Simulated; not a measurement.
# Ti2CuSb3: a trial structure relaxed, part 2 of 3

Aim: relax Ti2CuSb3 from this start, structure reported for this formula (P-4m2, No. 115), and see where it ends.

DFT PBEsol, scalar-relativistic, plane waves, PAW.

### 3 A loose first relaxation

input.yaml reads:

```yaml
crystal:
  lattice:
    - [3.9238, 0.0, 0.0]
    - [0.0, 3.9238, 0.0]
    - [0.0, 0.0, 8.6445]
  atoms:
    - { symbol: Ti, position: [0.0, 0.5, 0.7315] }
    - { symbol: Ti, position: [0.5, 0.0, 0.2685] }
    - { symbol: Cu, position: [0.0, 0.0, 0.0] }
    - { symbol: Sb, position: [0.0, 0.5, 0.3835] }
    - { symbol: Sb, position: [0.5, 0.0, 0.6165] }
    - { symbol: Sb, position: [0.5, 0.5, 0.0] }
basis:
  ecutwfc: 420
kpoints:
  mp_grid: { grid: [4, 4, 2] }
hamiltonian:
  xc: pbesol
scf:
  occupations: { method: gaussian, width: 0.1 }
  lower_state_search: "off"
output:
  forces: true
  stress: true
  eigenvalues: true
relax:
  adjacent_minimum: "off"
  f_tol: 0.04
  max_steps: 70
  cell: { stress_tol: 0.4 }
```

Command:

```bash
$ dft run input.yaml --threads 1 --pin off --max-ram 2560MiB --backend cpu --events-out ev --progress --plain --runs-dir out
```

Log:

```text
Warning: RAYON_NUM_THREADS=1 ignored (pool sized by the plan → 1); use --threads N
Engine: dft, aarch64-unknown-linux-gnu
Pseudopotentials: kind: paw
Pseudopotential: Ti, paw, valence charge 12, recommended cutoff 420 eV (normal), Ti.paw
Pseudopotential: Cu, paw, valence charge 19, recommended cutoff 420 eV (normal), Cu.paw
Pseudopotential: Sb, paw, valence charge 15, recommended cutoff 420 eV (normal), Sb.paw
Functional definition: PBEsol
  exchange = pbesol_x
  correlation = pbesol_c
Crystal: 6 atoms, lattice volume = 133.093 Å³
Basis set: ecut = 420 eV, 2653 PW (Γ), exchange–correlation on 54×54×120 points (8 copies of the dense FFT grid, shifted against one another)
Bands: 53, of which v1, the nominal top of the filled ones, is band 44 counted from 1 (43 counted from 0)
Symmetry: 8 space group operations
Space group: P-4m2 (ITA 115), of the structure as read, at distance tolerance 5.1e-5 Å
k-points: 12 of 32
Non-local potential: Ti, projectors of the file, l = 0: 3, l = 1: 2, l = 2: 3, l = 3: 1
Non-local potential: Cu, projectors of the file, l = 0: 3, l = 1: 2, l = 2: 3, l = 3: 1
Non-local potential: Sb, projectors of the file, l = 0: 2, l = 1: 2, l = 2: 2, l = 3: 2
PAW form: soft (Blöchl's): semilocal exchange-correlation on the pseudo side does not see the compensation charge
PAW frozen core: Ti, regenerated for the run's functional, and the local potential with it (the file was generated under x = pbe(κ = 0.804, μ = 0.2195149727645171), c = pbe(β = 0.06672455060314922))
PAW frozen core: Cu, regenerated for the run's functional, and the local potential with it (the file was generated under x = pbe(κ = 0.804, μ = 0.2195149727645171), c = pbe(β = 0.06672455060314922))
PAW frozen core: Sb, regenerated for the run's functional, and the local potential with it (the file was generated under x = pbe(κ = 0.804, μ = 0.2195149727645171), c = pbe(β = 0.06672455060314922))
PAW one-centre angular grid: Ti, 590 points (default); XC on 64 Gauss nodes
PAW one-centre angular grid: Cu, 590 points (default); XC on 64 Gauss nodes
PAW one-centre angular grid: Sb, 590 points (default); XC on 64 Gauss nodes
Initial density: superposition of atomic densities (neutral atoms: chi_scale 0, normalization atom), corrected by the library's trained network
Initial wavefunctions: pseudopotential atomic-orbital guess
Functional: x = pbesol(κ = 0.804, μ = 0.12345679012345678), c = pbesol(β = 0.046)
SCF iter   1: F=—  HF=-30762.220910 eV  |F-HF|=—  |Δ(HF+E_count)|=         —  Δρ=1.22e-2  dr2=2.87e-1  ethr=1.77e-3  ⟨swp⟩=6.5  Hψ=2304  notcnv=0
preconditioner: auto → Resta (q_TF=auto, 2.547 Å⁻¹)  ε∞=14.0  [insulator: Δε(μ)=0.157 eV  Ē_g=5.206 eV  σ=0.100 eV  W_gap=0.53  n_scr=38 (ndim 8)  ℏωp=18.8 eV  f_vac=0.000  D(μ)=3.59/eV (n_scr^D=26)  ε∞_Penn≈14.0]
SCF iter   2: F=—  HF=-30762.186075 eV  |F-HF|=—  |Δ(HF+E_count)|=   3.48e-2  Δρ=5.35e-3  dr2=6.56e-2  ethr=3.26e-4  ⟨swp⟩=2.0  Hψ=810  notcnv=0  defer=23
SCF iter   3: F=—  HF=-30762.179552 eV  |F-HF|=—  |Δ(HF+E_count)|=   6.52e-3  Δρ=2.80e-3  dr2=6.67e-3  ethr=7.45e-5  ⟨swp⟩=2.0  Hψ=760  notcnv=0  defer=23
SCF iter   4: F=—  HF=-30762.178124 eV  |F-HF|=—  |Δ(HF+E_count)|=   1.43e-3  Δρ=5.98e-4  dr2=4.66e-4  ethr=7.58e-6  ⟨swp⟩=2.2  Hψ=1131  notcnv=0  defer=23
SCF iter   5: F=—  HF=-30762.178069 eV  |F-HF|=—  |Δ(HF+E_count)|=   5.44e-5  Δρ=1.30e-4  dr2=3.94e-5  ethr=5.30e-7  ⟨swp⟩=2.0  Hψ=1071  notcnv=0  defer=23
SCF iter   6: F=—  HF=-30762.178041 eV  |F-HF|=—  |Δ(HF+E_count)|=   2.88e-5  Δρ=4.80e-5  dr2=3.88e-6  ethr=4.48e-8  ⟨swp⟩=2.0  Hψ=833  notcnv=0  defer=23
SCF iter   7: F=—  HF=-30762.178040 eV  |F-HF|=—  |Δ(HF+E_count)|=   7.33e-7  Δρ=1.12e-5  dr2=1.71e-7  ethr=4.41e-9  ⟨swp⟩=2.8  Hψ=1107  notcnv=0  defer=23
SCF iter   8: F=-30762.178040 eV  HF=-30762.178040 eV  |F-HF|=1.15e-8  |Δ(HF+E_count)|=   6.83e-9  Δρ=3.33e-6  dr2=1.65e-8  ethr=1.14e-10  ⟨swp⟩=9.5  Hψ=2637  notcnv=0
SCF 1 converged in 8 iterations: F = -30762.178040 eV  dr2 = 1.65e-8
relax step   1: F+E_penalty+E_count = -30762.17803993 eV  Δ(F+E_penalty+E_count) = +0.000e0 eV  max|allowed force component| = 3.605e-1 eV/Å  Δτ_max = 0.0000 Å  P = -10.930 GPa  Ω = 133.093 Å³  (8 SCF iters, dr2 threshold 1.00e-7 eV, accepted)
Crystal: 6 atoms, lattice volume = 116.946 Å³
Basis set: ecut = 420 eV, 2299 PW (Γ), exchange–correlation on 54×54×120 points (8 copies of the dense FFT grid, shifted against one another)
Initial density: handed on by an earlier stage of this run
Initial wavefunctions: those handed on with the density
iter 1 solved again at ethr=2.15e-3 eV; its pass at ethr=3.10e-3 eV (dr2=1.89e0 eV) is discarded
SCF iter   1: F=—  HF=-30763.154371 eV  |F-HF|=—  |Δ(HF+E_count)|=         —  Δρ=3.76e-2  dr2=1.90e0  ethr=2.15e-3  ⟨swp⟩=1.0  Hψ=2783  notcnv=0
preconditioner: auto → Kerker (q_TF=auto, 2.602 Å⁻¹)  [metal: Δε(μ)=0.023 eV  Ē_g=5.440 eV  σ=0.100 eV  W_gap=0.13  n_scr=38 (ndim 8)  ℏωp=20.0 eV  f_vac=0.000  D(μ)=5.20/eV (n_scr^D=54)]
SCF iter   2: F=—  HF=-30763.001072 eV  |F-HF|=—  |Δ(HF+E_count)|=   1.53e-1  Δρ=1.25e-2  dr2=3.67e-1  ethr=2.15e-3  ⟨swp⟩=2.0  Hψ=858  notcnv=0
SCF iter   3: F=—  HF=-30762.955103 eV  |F-HF|=—  |Δ(HF+E_count)|=   4.60e-2  Δρ=8.11e-3  dr2=9.96e-2  ethr=4.17e-4  ⟨swp⟩=2.1  Hψ=809  notcnv=0  defer=23
SCF iter   4: F=—  HF=-30762.942131 eV  |F-HF|=—  |Δ(HF+E_count)|=   1.30e-2  Δρ=1.23e-3  dr2=4.18e-3  ethr=1.13e-4  ⟨swp⟩=2.0  Hψ=742  notcnv=0  defer=23
SCF iter   5: F=—  HF=-30762.941739 eV  |F-HF|=—  |Δ(HF+E_count)|=   3.92e-4  Δρ=6.46e-4  dr2=4.00e-4  ethr=4.75e-6  ⟨swp⟩=2.0  Hψ=824  notcnv=0  defer=22
SCF iter   6: F=—  HF=-30762.941677 eV  |F-HF|=—  |Δ(HF+E_count)|=   6.17e-5  Δρ=8.03e-5  dr2=1.32e-5  ethr=4.55e-7  ⟨swp⟩=2.0  Hψ=773  notcnv=0  defer=21
SCF iter   7: F=—  HF=-30762.941676 eV  |F-HF|=—  |Δ(HF+E_count)|=   8.66e-7  Δρ=2.68e-5  dr2=1.27e-6  ethr=1.50e-8  ⟨swp⟩=2.0  Hψ=819  notcnv=0  defer=20
SCF iter   8: F=-30762.941675 eV  HF=-30762.941676 eV  |F-HF|=2.08e-7  |Δ(HF+E_count)|=   2.64e-7  Δρ=9.64e-6  dr2=1.35e-7  ethr=6.82e-10  ⟨swp⟩=10.0  Hψ=2838  notcnv=0
SCF 2 converged in 8 iterations: F = -30762.941675 eV  dr2 = 1.35e-7
relax step   2: F+E_penalty+E_count = -30762.94167547 eV  Δ(F+E_penalty+E_count) = -7.636e-1 eV  max|allowed force component| = 2.442e-1 eV/Å  Δτ_max = 0.0544 Å  P = -1.822 GPa  Ω = 116.946 Å³  energy of the carried Pulay correction = +3.855e-3 eV  (8 SCF iters, dr2 threshold 6.00e-7 eV, accepted)
Crystal: 6 atoms, lattice volume = 113.888 Å³
Basis set: ecut = 420 eV, 2211 PW (Γ), exchange–correlation on 54×54×120 points (8 copies of the dense FFT grid, shifted against one another)
iter 1 solved again at ethr=1.24e-4 eV; its pass at ethr=3.10e-3 eV (dr2=1.09e-1 eV) is discarded
SCF iter   1: F=—  HF=-30762.971539 eV  |F-HF|=—  |Δ(HF+E_count)|=         —  Δρ=9.41e-3  dr2=1.10e-1  ethr=1.24e-4  ⟨swp⟩=1.0  Hψ=2764  notcnv=0
preconditioner: auto → Resta (q_TF=auto, 2.614 Å⁻¹)  ε∞=13.2  [insulator: Δε(μ)=0.124 eV  Ē_g=5.798 eV  σ=0.100 eV  W_gap=0.53  n_scr=38 (ndim 8)  ℏωp=20.3 eV  f_vac=0.000  D(μ)=3.48/eV (n_scr^D=26)  ε∞_Penn≈13.2]
SCF iter   2: F=—  HF=-30762.959020 eV  |F-HF|=—  |Δ(HF+E_count)|=   1.25e-2  Δρ=3.24e-3  dr2=1.97e-2  ethr=1.24e-4  ⟨swp⟩=2.0  Hψ=775  notcnv=0
preconditioner: auto → Kerker (q_TF=auto, 2.614 Å⁻¹)  [metal: Δε(μ)=0.117 eV  Ē_g=5.847 eV  σ=0.100 eV  W_gap=0.46  n_scr=38 (ndim 8)  ℏωp=20.3 eV  f_vac=0.000  D(μ)=3.39/eV (n_scr^D=24)]
SCF iter   3: F=—  HF=-30762.955743 eV  |F-HF|=—  |Δ(HF+E_count)|=   3.28e-3  Δρ=2.24e-3  dr2=6.21e-3  ethr=2.24e-5  ⟨swp⟩=2.0  Hψ=782  notcnv=0
SCF iter   4: F=—  HF=-30762.954660 eV  |F-HF|=—  |Δ(HF+E_count)|=   1.08e-3  Δρ=4.88e-4  dr2=2.54e-4  ethr=7.06e-6  ⟨swp⟩=2.0  Hψ=776  notcnv=0
SCF iter   5: F=—  HF=-30762.954660 eV  |F-HF|=—  |Δ(HF+E_count)|=   3.66e-7  Δρ=1.44e-4  dr2=2.95e-5  ethr=2.89e-7  ⟨swp⟩=2.0  Hψ=876  notcnv=0
SCF iter   6: F=—  HF=-30762.954659 eV  |F-HF|=—  |Δ(HF+E_count)|=   4.02e-7  Δρ=2.91e-5  dr2=2.12e-6  ethr=3.36e-8  ⟨swp⟩=2.0  Hψ=747  notcnv=0
SCF iter   7: F=-30762.954660 eV  HF=-30762.954660 eV  |F-HF|=1.19e-7  |Δ(HF+E_count)|=   4.20e-7  Δρ=1.23e-5  dr2=2.14e-7  ethr=6.82e-10  ⟨swp⟩=7.1  Hψ=2804  notcnv=0
SCF 3 converged in 7 iterations: F = -30762.954660 eV  dr2 = 2.14e-7
relax step   3: F+E_penalty+E_count = -30762.95465965 eV  Δ(F+E_penalty+E_count) = -1.298e-2 eV  max|allowed force component| = 2.878e-1 eV/Å  Δτ_max = 0.0913 Å  P = +1.017 GPa  Ω = 113.888 Å³  energy of the carried Pulay correction = +4.643e-3 eV  (7 SCF iters, dr2 threshold 6.00e-7 eV, accepted)
Crystal: 6 atoms, lattice volume = 114.840 Å³
Basis set: ecut = 420 eV, 2251 PW (Γ), exchange–correlation on 54×54×120 points (8 copies of the dense FFT grid, shifted against one another)
iter 1 solved again at ethr=1.65e-5 eV; its pass at ethr=3.10e-3 eV (dr2=1.46e-2 eV) is discarded
SCF iter   1: F=—  HF=-30762.973581 eV  |F-HF|=—  |Δ(HF+E_count)|=         —  Δρ=3.53e-3  dr2=1.47e-2  ethr=1.65e-5  ⟨swp⟩=1.6  Hψ=2797  notcnv=0
preconditioner: auto → Kerker (q_TF=auto, 2.610 Å⁻¹)  [metal: Δε(μ)=0.064 eV  Ē_g=5.858 eV  σ=0.100 eV  W_gap=0.35  n_scr=38 (ndim 8)  ℏωp=20.2 eV  f_vac=0.000  D(μ)=4.06/eV (n_scr^D=38)]
SCF iter   2: F=—  HF=-30762.971912 eV  |F-HF|=—  |Δ(HF+E_count)|=   1.67e-3  Δρ=1.44e-3  dr2=3.39e-3  ethr=1.65e-5  ⟨swp⟩=2.0  Hψ=703  notcnv=0
SCF iter   3: F=—  HF=-30762.971377 eV  |F-HF|=—  |Δ(HF+E_count)|=   5.35e-4  Δρ=9.65e-4  dr2=1.08e-3  ethr=3.85e-6  ⟨swp⟩=2.0  Hψ=784  notcnv=0
SCF iter   4: F=—  HF=-30762.971164 eV  |F-HF|=—  |Δ(HF+E_count)|=   2.14e-4  Δρ=2.89e-4  dr2=1.43e-4  ethr=1.23e-6  ⟨swp⟩=2.0  Hψ=779  notcnv=0
SCF iter   5: F=—  HF=-30762.971159 eV  |F-HF|=—  |Δ(HF+E_count)|=   4.70e-6  Δρ=6.39e-5  dr2=1.24e-5  ethr=1.62e-7  ⟨swp⟩=2.0  Hψ=689  notcnv=0
SCF iter   6: F=—  HF=-30762.971159 eV  |F-HF|=—  |Δ(HF+E_count)|=   3.58e-7  Δρ=1.50e-5  dr2=1.25e-6  ethr=1.41e-8  ⟨swp⟩=2.0  Hψ=773  notcnv=0
SCF iter   7: F=-30762.971159 eV  HF=-30762.971159 eV  |F-HF|=1.63e-7  |Δ(HF+E_count)|=  2.91e-10  Δρ=7.42e-6  dr2=1.82e-7  ethr=6.82e-10  ⟨swp⟩=5.8  Hψ=2546  notcnv=0
SCF 4 converged in 7 iterations: F = -30762.971159 eV  dr2 = 1.82e-7
relax step   4: F+E_penalty+E_count = -30762.97115857 eV  Δ(F+E_penalty+E_count) = -1.650e-2 eV  max|allowed force component| = 1.652e-2 eV/Å  Δτ_max = 0.0488 Å  P = +0.010 GPa  Ω = 114.840 Å³  energy of the carried Pulay correction = +4.396e-3 eV  (7 SCF iters, dr2 threshold 6.00e-7 eV, accepted)
Initial wavefunctions: pseudopotential atomic-orbital guess (no wavefunctions were taken with the density)
iter 1 solved again at ethr=1.25e-7 eV; its pass at ethr=3.10e-3 eV (dr2=1.10e-4 eV) is discarded
SCF iter   1: F=—  HF=-30762.966140 eV  |F-HF|=—  |Δ(HF+E_count)|=         —  Δρ=1.77e-4  dr2=4.96e-6  ethr=1.25e-7  ⟨swp⟩=3.7  Hψ=4042  notcnv=0
preconditioner: auto → Kerker (q_TF=auto, 2.610 Å⁻¹)  [metal: Δε(μ)=0.051 eV  Ē_g=5.831 eV  σ=0.100 eV  W_gap=0.28  n_scr=38 (ndim 8)  ℏωp=20.2 eV  f_vac=0.000  D(μ)=4.09/eV (n_scr^D=38)]
SCF iter   2: F=—  HF=-30762.966150 eV  |F-HF|=—  |Δ(HF+E_count)|=   9.31e-6  Δρ=1.48e-4  dr2=1.39e-5  ethr=5.64e-9  ⟨swp⟩=2.0  Hψ=1163  notcnv=0
SCF iter   3: F=—  HF=-30762.966150 eV  |F-HF|=—  |Δ(HF+E_count)|=   6.58e-7  Δρ=3.75e-5  dr2=7.17e-7  ethr=5.64e-9  ⟨swp⟩=2.0  Hψ=780  notcnv=0
SCF iter   4: F=—  HF=-30762.966150 eV  |F-HF|=—  |Δ(HF+E_count)|=   3.01e-7  Δρ=4.63e-6  dr2=6.96e-8  ethr=8.14e-10  ⟨swp⟩=2.0  Hψ=1162  notcnv=0
SCF iter   5: F=—  HF=-30762.966150 eV  |F-HF|=—  |Δ(HF+E_count)|=   3.33e-8  Δρ=1.95e-6  dr2=1.42e-8  ethr=7.90e-11  ⟨swp⟩=2.0  Hψ=1156  notcnv=0
SCF iter   6: F=-30762.966150 eV  HF=-30762.966150 eV  |F-HF|=1.93e-9  |Δ(HF+E_count)|=   1.48e-9  Δρ=6.53e-7  dr2=2.20e-9  ethr=4.36e-12  ⟨swp⟩=4.6  Hψ=2051  notcnv=0
SCF 5 converged in 6 iterations: F = -30762.966150 eV  dr2 = 2.20e-9
relax step   5: F+E_penalty+E_count = -30762.96614997 eV  Δ(F+E_penalty+E_count) = +5.009e-3 eV  max|allowed force component| = 1.664e-2 eV/Å  Δτ_max = 0.0000 Å  P = +0.017 GPa  Ω = 114.840 Å³  stress off target by 4.67e-2 GPa  SCF on the basis re-selected at this cell (its energy is not comparable with the rows above)  (6 SCF iters)
basis re-selected at this cell: Δ(F+E_penalty+E_count) = +5.009e-3 eV, ΔP = +0.007 GPa vs the last step (what re-selecting the basis moved, of the pressure what is left beyond the Pulay correction that the steps carried, after the strain that the cell walked since its last selection, with what the two solves' SCF thresholds leave and, on support functions, any second-order correction that the steps lacked; it is no measure of the basis error at this ecutwfc). This SCF's stress stands 4.67e-2 GPa from its target on what of the cell is left free (relax.cell.stress_tol is 4.00e-1 GPa) and its largest allowed force component is 1.66e-2 eV/Å (relax.f_tol is 4.00e-2 eV/Å): within both
SCF converged after 6 iterations
Free energy (F): -30762.966150 eV
Harris-Foulkes:  -30762.966150 eV  (|F-HF|=1.93e-9)
Internal energy: -30762.945709 eV  (E = F + TS)
E sigma→0 (E₀):  -30762.955930 eV
Entropy (-TS):   -0.020441 eV (-3.407 meV/atom)
Fermi energy:    13.809823 eV
--- Per-component energies (eV) ---
  E_band       = -1031.478095
  E_kinetic    = 1475.707788
  E_local      = -10940.745743  (includes V_loc(G=0)·N_el)
  E_nonlocal   = 1510.001714
  E_hartree    = 4931.382004
  E_xc         = -698.930109
  E_vxc        = -653.892224  (∫ρ·V_xc dr)
  E_paw        = -17177.597327  (= ΣΔE_a)
  E_vpaw       = -2285.316167  (= ΣTr[D̂ρ^β])
  E_aug_tail   = 0.000493  (compensation charges beyond the density's cutoff)
  E_ewald      = -9864.245071
  E_core_change = 1.480542  (= ΣΔE_core)
  E_smearing   = -0.020441  (= −TS)
  E_closure    = 0.000000  (closes the sum)
  Σ components = -30762.966150   (vs F -30762.966150, Δ=0.00e0)
--- Forces (eV/Å), atoms counted from 1 ---
  atom   1  Ti     0.00000000     0.00000000     0.01532077
  atom   2  Ti     0.00000000     0.00000000    -0.01532077
  atom   3  Cu    -0.00000000    -0.00000000     0.00000000
  atom   4  Sb     0.00000000     0.00000000    -0.01664072
  atom   5  Sb     0.00000000     0.00000000     0.01664072
  atom   6  Sb     0.00000000     0.00000000     0.00000000
  max |Σ_I F_I| component: 1.51e-17 eV/Å
--- Stress (GPa, compression-positive) ---
        0.046708      -0.000000       0.000000
       -0.000000       0.046708      -0.000000
        0.000000      -0.000000      -0.042879
  P = ⅓ Tr σ = 0.0168 GPa (0.168 kbar)
--- Band table (eV; the first three rows and the last of 12) ---
  k-point 0: bands = ["-98.5360", "-56.0783", "-56.0783", "-56.0334", "-42.8090", "-42.8087", "-19.2303", "-19.2286", "-19.2206", "-19.2206", "-19.1394", "-19.1394", "-14.6503", "-14.6443", "-14.6186", "-14.6153", "-14.6153", "-14.5708", "-14.5609", "-14.5578", "-14.5578", "-14.5490", "-14.5406", "-14.5257", "-14.5163", "-14.5124", "-14.5124", "1.8369", "3.4384", "4.6047", "9.9965", "10.4154", "10.8569", "10.8865", "10.8865", "10.8952", "11.5313", "12.3967", "12.3967", "12.7381", "12.7381", "12.7685", "13.1036", "14.5133", "14.5133", "14.8339", "14.8738", "14.8781", "15.8496", "16.2464", "16.2464", "16.4970", "17.5368"]
  k-point 1: bands = ["-98.5360", "-56.0783", "-56.0783", "-56.0334", "-42.8089", "-42.8088", "-19.2300", "-19.2290", "-19.2205", "-19.2205", "-19.1394", "-19.1394", "-14.6492", "-14.6443", "-14.6183", "-14.6158", "-14.6158", "-14.5722", "-14.5610", "-14.5571", "-14.5571", "-14.5491", "-14.5411", "-14.5256", "-14.5157", "-14.5125", "-14.5125", "2.2898", "2.4731", "5.4995", "8.8121", "10.4607", "10.8569", "10.8918", "10.8918", "10.9159", "12.3981", "12.3981", "12.4800", "12.6636", "12.6636", "12.9022", "13.4676", "14.3020", "14.8264", "14.8264", "14.8482", "14.9039", "15.1816", "15.8247", "15.8247", "17.2952", "17.7803"]
  k-point 2: bands = ["-98.5360", "-56.0785", "-56.0783", "-56.0334", "-42.8081", "-42.8080", "-19.2368", "-19.2279", "-19.2267", "-19.2222", "-19.1561", "-19.1412", "-14.6459", "-14.6417", "-14.6179", "-14.6153", "-14.6135", "-14.5657", "-14.5645", "-14.5572", "-14.5567", "-14.5485", "-14.5265", "-14.5250", "-14.5155", "-14.5142", "-14.5079", "2.4662", "3.9268", "4.9749", "9.0216", "9.6106", "10.3050", "10.3841", "10.5722", "10.8839", "11.0374", "11.4877", "12.1127", "12.4686", "12.6552", "13.3834", "13.4888", "13.9005", "14.4166", "14.8155", "14.9906", "15.2264", "15.7021", "15.7426", "16.8173", "17.7459", "17.8353"]
  k-point 11: bands = ["-98.5360", "-56.0786", "-56.0786", "-56.0334", "-42.8058", "-42.8058", "-19.2481", "-19.2471", "-19.2259", "-19.2259", "-19.1693", "-19.1668", "-14.6583", "-14.6223", "-14.6223", "-14.6134", "-14.6031", "-14.5703", "-14.5689", "-14.5563", "-14.5563", "-14.5392", "-14.5392", "-14.5105", "-14.5079", "-14.4922", "-14.4922", "4.9255", "5.2831", "5.2831", "9.1292", "9.2107", "9.3600", "9.3600", "10.6761", "10.7420", "10.7420", "11.1164", "11.4951", "11.5371", "11.5739", "12.2162", "12.4009", "12.7359", "12.7359", "13.7601", "15.5618", "15.5618", "15.6147", "15.6147", "16.3168", "16.9532", "16.9532"]
--- Relaxed structure (4 steps of the walk, 4 accepted, 1 SCFs on fresh bases) ---
  F+E_penalty+E_count = -30762.96614997 eV   max|allowed force component| = 1.664e-2 eV/Å   (the final SCF, on the basis selected at the relaxed cell)
  cell:  # Å, volume = 114.8396 Å³
    - [3.7656963757900717, -1.184093873358507e-33, 5.804835199472369e-34]
    - [0.0, 3.7656963757900717, 0.0]
    - [1.2788597248034787e-33, 0.0, 8.098437953046595]
  atoms:
    - { symbol: Ti, position: [3.893429341058837e-34, 0.5, 0.736619847080313] }
    - { symbol: Ti, position: [0.5, 2.1382117680737565e-50, 0.2633801529196871] }
    - { symbol: Cu, position: [3.908767867681525e-34, -4.2858682499760306e-86, 4.0134732511465254e-19] }
    - { symbol: Sb, position: [-5.677811271498147e-34, 0.5, 0.37229316528266543] }
    - { symbol: Sb, position: [0.5, 2.1382117680737565e-50, 0.6277068347173346] }
    - { symbol: Sb, position: [0.5, 0.5, 4.0134732511465254e-19] }
```

Run time: 36 s. Hardware: 1 thread of Arm Neoverse V2, shared host; peak memory 0.4 GiB.

The steps of the relaxation:

| step | E - E(step 1) (eV/cell) | largest force component (eV/Å) | pressure (GPa) | volume (Å³) |
| --- | --- | --- | --- | --- |
| 1 | 0.0000 | 0.3605 | -10.93 | 133.09 |
| 2 | -0.7636 | 0.2442 | -1.82 | 116.95 |
| 3 | -0.7766 | 0.2878 | 1.02 | 113.89 |
| 4 | -0.7931 | 0.0165 | 0.01 | 114.84 |
| 5 | -0.7881 | 0.0166 | 0.02 | 114.84 |

Step 1 is the start. Step 5 repeats the geometry before it on a plane-wave basis chosen anew for that cell, so its energy need not be comparable with the rows above.

|  | before | after | change |
| --- | --- | --- | --- |
| a (Å) | 3.924 | 3.766 | -4.0 % |
| b (Å) | 3.924 | 3.766 | -4.0 % |
| c (Å) | 8.645 | 8.098 | -6.3 % |
| volume (Å³/atom) | 22.18 | 19.14 | -13.7 % |
| shortest distance (Å) | 2.775 | 2.663 | -4.0 % |
| space group (0.01 Å) | P-4m2 | P-4m2 | same |

Forces and stress were held to the start's 8 operations: a distortion of lower symmetry was not tested.

[end of part 2 of 3]
